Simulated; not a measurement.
# C2HCl2F3: reading failed and doubtful runs

Aim: try 3 inputs for C2HCl2F3 as typed, read how each ends, and find what has to change.

Computed with an electronic-structure code, Gaussian basis. Level: the settings change from run to run.

## (1) The molecule

The structure was relaxed beforehand with PBE0-D4 in a triple-zeta def2 set.

SMILES `FC(F)(F)C(Cl)Cl`, 8 atoms, charge 0, spin multiplicity 1.

Atoms are counted from 1 here; the program's logs count them from 0.

Bond lengths: F1–C2 1.332 Å, C2–F3 1.332 Å, C2–F4 1.325 Å, C2–C5 1.533 Å, C5–Cl6 1.757 Å, C5–Cl7 1.757 Å, C5–H8 1.088 Å. Angles: F1–C2–F3 107.8°, F1–C2–F4 108.6°, F1–C2–C5 109.7°, F3–C2–F4 108.6°, F3–C2–C5 109.7°, F4–C2–C5 112.5°, C2–C5–Cl6 110.2°, C2–C5–Cl7 110.2°, C2–C5–H8 107.9°, Cl6–C5–Cl7 112.2°, Cl6–C5–H8 108.1°, Cl7–C5–H8 108.1°.

## (2) Try 1

The input, in.yaml:

```yaml
crystal:
  periodic: [false, false, false]
  atoms:
    - {symbol: F, position_ang: [-0.219016, -1.334750, 1.157113]}
    - {symbol: C, position_ang: [0.179787, -0.765065, 0.020535]}
    - {symbol: F, position_ang: [1.491717, -0.966376, -0.096562]}
    - {symbol: F, position_ang: [-0.430683, -1.366686, -0.989279]}
    - {symbol: C, position_ang: [-0.109666, 0.739518, 0.067645]}
    - {symbol: Cl, position_ang: [-1.826914, 1.018605, 0.310040]}
    - {symbol: Cl, position_ang: [0.490537, 1.517624, -1.388344]}
    - {symbol: H, position_ang: [0.424229, 1.157119, 0.918844]}
basis:
  gaussian: {orbitals: def2-TZVPPP, fitting: {mean_field: def2-universal-jkfit}}
total_charge: 1
magnetization: {spin_polarized: true, initial_magnetization: 1}
hamiltonian: {xc: {name: PBE0-DH}}
```

Command:

```console
dft run in.yaml --threads 4 --pin off --events-out ev --progress --plain --max-ram 10444MiB
```

What it wrote:

```text
Error: <dir> can't be read: No such file or directory (os error 2)
```

Run time: 0.05 s. Hardware: 4 threads of Arm Neoverse V1, shared host.

What is wrong: The run ended at the input check. The line that matters: «<dir> can't be read: No such file or directory (os error 2)» No basis of that name is known. Fix: name a listed orbital basis. The input also asks for charge 1 and multiplicity 2, not those of the species named; set them back first.

## (3) Try 2

The input, in.yaml:

```yaml
crystal:
  periodic: [false, false, false]
  atoms:
    - {symbol: F, position_ang: [-0.522196, -2.841078, 2.456813]}
    - {symbol: C, position_ang: [0.453880, -1.554398, 0.011092]}
    - {symbol: F, position_ang: [3.261244, -2.019869, -0.144847]}
    - {symbol: F, position_ang: [-0.959575, -2.985955, -2.239012]}
    - {symbol: C, position_ang: [-0.239933, 1.710183, 0.180586]}
    - {symbol: Cl, position_ang: [-4.085608, 2.296851, 0.627078]}
    - {symbol: Cl, position_ang: [1.198798, 3.343806, -3.109061]}
    - {symbol: H, position_ang: [0.875975, 2.540775, 2.082884]}
basis:
  gaussian: {orbitals: 6-31G}
magnetization: {spin_polarized: true, initial_magnetization: 0}
hamiltonian: {xc: {name: B3LYP}, dispersion: d4}
output: {forces: true}
```

The command is unchanged.

What it wrote:

```text
Functional definition: B3LYP
  name "B3LYP"
  cite "Stephens, Devlin, Chabalowski & Frisch, J. Phys. Chem. 98, 11623 (1994) doi:10.1021/j100096a001"
  cite "Becke, Phys. Rev. A 38, 3098 (1988) doi:10.1103/PhysRevA.38.3098"
  cite "Lee, Yang & Parr, Phys. Rev. B 37, 785 (1988) doi:10.1103/PhysRevB.37.785"
  cite "Vosko, Wilk & Nusair, Can. J. Phys. 58, 1200 (1980) doi:10.1139/p80-159"
  parameter a0 = 0.2
  parameter ax = 0.72
  parameter ac = 0.81
  exchange = (1 - a0 - ax)*slater_x + ax*b88_x + a0*exact_x
  correlation = (1 - ac)*vwn_rpa_c + ac*lyp_c
797 factors; integrals over basis functions are off by at most 3.7e-4 eV
mean field evaluation 1: about -35187.6785 eV, gradient 7.0e1 eV
mean field evaluation 2: about -33608.3434 eV, gradient 2.8e2 eV
mean field evaluation 4: about -34557.1090 eV, gradient 1.7e2 eV
mean field evaluation 8: about -35248.5591 eV, gradient 9.9e0 eV
mean field evaluation 16: about -35253.3210 eV, gradient 6.4e0 eV
mean field evaluation 32: about -35256.2434 eV, gradient 6.8e-4 eV
mean field evaluation 64: about -35256.1328 eV, gradient 2.0e-1 eV
mean field evaluation 96: about -35255.8360 eV, gradient 1.5e-1 eV
mean field evaluation 128: about -35254.3110 eV, gradient 6.6e0 eV
mean field evaluation 160: about -35256.2419 eV, gradient 6.1e-2 eV
mean field evaluation 192: about -35255.1365 eV, gradient 2.4e0 eV
mean field evaluation 224: about -35255.8203 eV, gradient 3.4e-1 eV
mean field evaluation 256: about -35255.9261 eV, gradient 3.5e-1 eV
mean field evaluation 288: about -35255.9913 eV, gradient 7.6e-2 eV
mean field evaluation 320: about -35255.8665 eV, gradient 4.3e-2 eV
mean field evaluation 352: about -35255.8814 eV, gradient 2.8e-3 eV
Error: SIGTERM received: run cancelled behind 360 evaluations of the mean field
```

It took 91 s on 4 threads of Arm Neoverse V1, shared host.

Diagnosis: The run hit its time limit. The geometry is stretched to more than twice its size. The shortest distance is 2.36 Å (C5–H8), against 1.09 Å in the relaxed molecule. Its coordinates are also moved off the relaxed structure. Cure: use the relaxed coordinates.

## (4) Try 3

The input, in.yaml:

```yaml
crystal:
  periodic: [false, false, false]
  atoms:
    - {symbol: F, position_ang: [-0.219016, -1.334750, 1.157113]}
    - {symbol: C, position_ang: [0.179787, -0.765065, 0.020535]}
    - {symbol: F, position_ang: [1.491717, -0.966376, -0.096562]}
    - {symbol: F, position_ang: [-0.430683, -1.366686, -0.989279]}
    - {symbol: C, position_ang: [-0.109666, 0.739518, 0.067645]}
    - {symbol: Cl, position_ang: [-1.826914, 1.018605, 0.310040]}
    - {symbol: Xx, position_ang: [0.490537, 1.517624, -1.388344]}
    - {symbol: H, position_ang: [0.424229, 1.157119, 0.918844]}
basis:
  gaussian: {orbitals: pcseg-2}
total_charge: -1
magnetization: {spin_polarized: true, initial_magnetization: 1}
hamiltonian: {xc: {name: BLYP}, dispersion: d3bj}
output: {forces: true}
```

Launched as before.

What it wrote:

```text
Error: YAML parse error: error: line 10 column 16: `Xx` is not an element symbol (H … Og, case-exact)
  --> <input>:10:16
   |
 8 |     - {symbol: C, position_ang: [-0.109666, 0.739518, 0.067645]}
 9 |     - {symbol: Cl, position_ang: [-1.826914, 1.018605, 0.310040]}
10 |     - {symbol: Xx, position_ang: [0.490537, 1.517624, -1.388344]}
   |                ^ `Xx` is not an element symbol (H … Og, case-exact)
11 |     - {symbol: H, position_ang: [0.424229, 1.157119, 0.918844]}
12 | basis:
   |
```

It took 0.05 s on 4 threads of Arm Neoverse V1, shared host.

**Diagnosis.** Refused before any calculation. An element symbol is wrong. It also asks for charge -1 and multiplicity 2, another species or state than the molecule above. Cure: correct the symbol, and set charge and spin to those of the species named.

## (5) Summary

| try | level | ended | cause | time |
| --- | --- | --- | --- | --- |
| 1 | PBE0-DH/def2-TZVPPP | refused | no basis of that name is known | 0.05 s |
| 2 | B3LYP/6-31G | timeout | the geometry is stretched to more than twice its size | 91 s |
| 3 | BLYP/pcseg-2 | refused | an element symbol is wrong | 0.05 s |

In words: 2 refused, 1 timeout. A refusal costs next to no computing time.
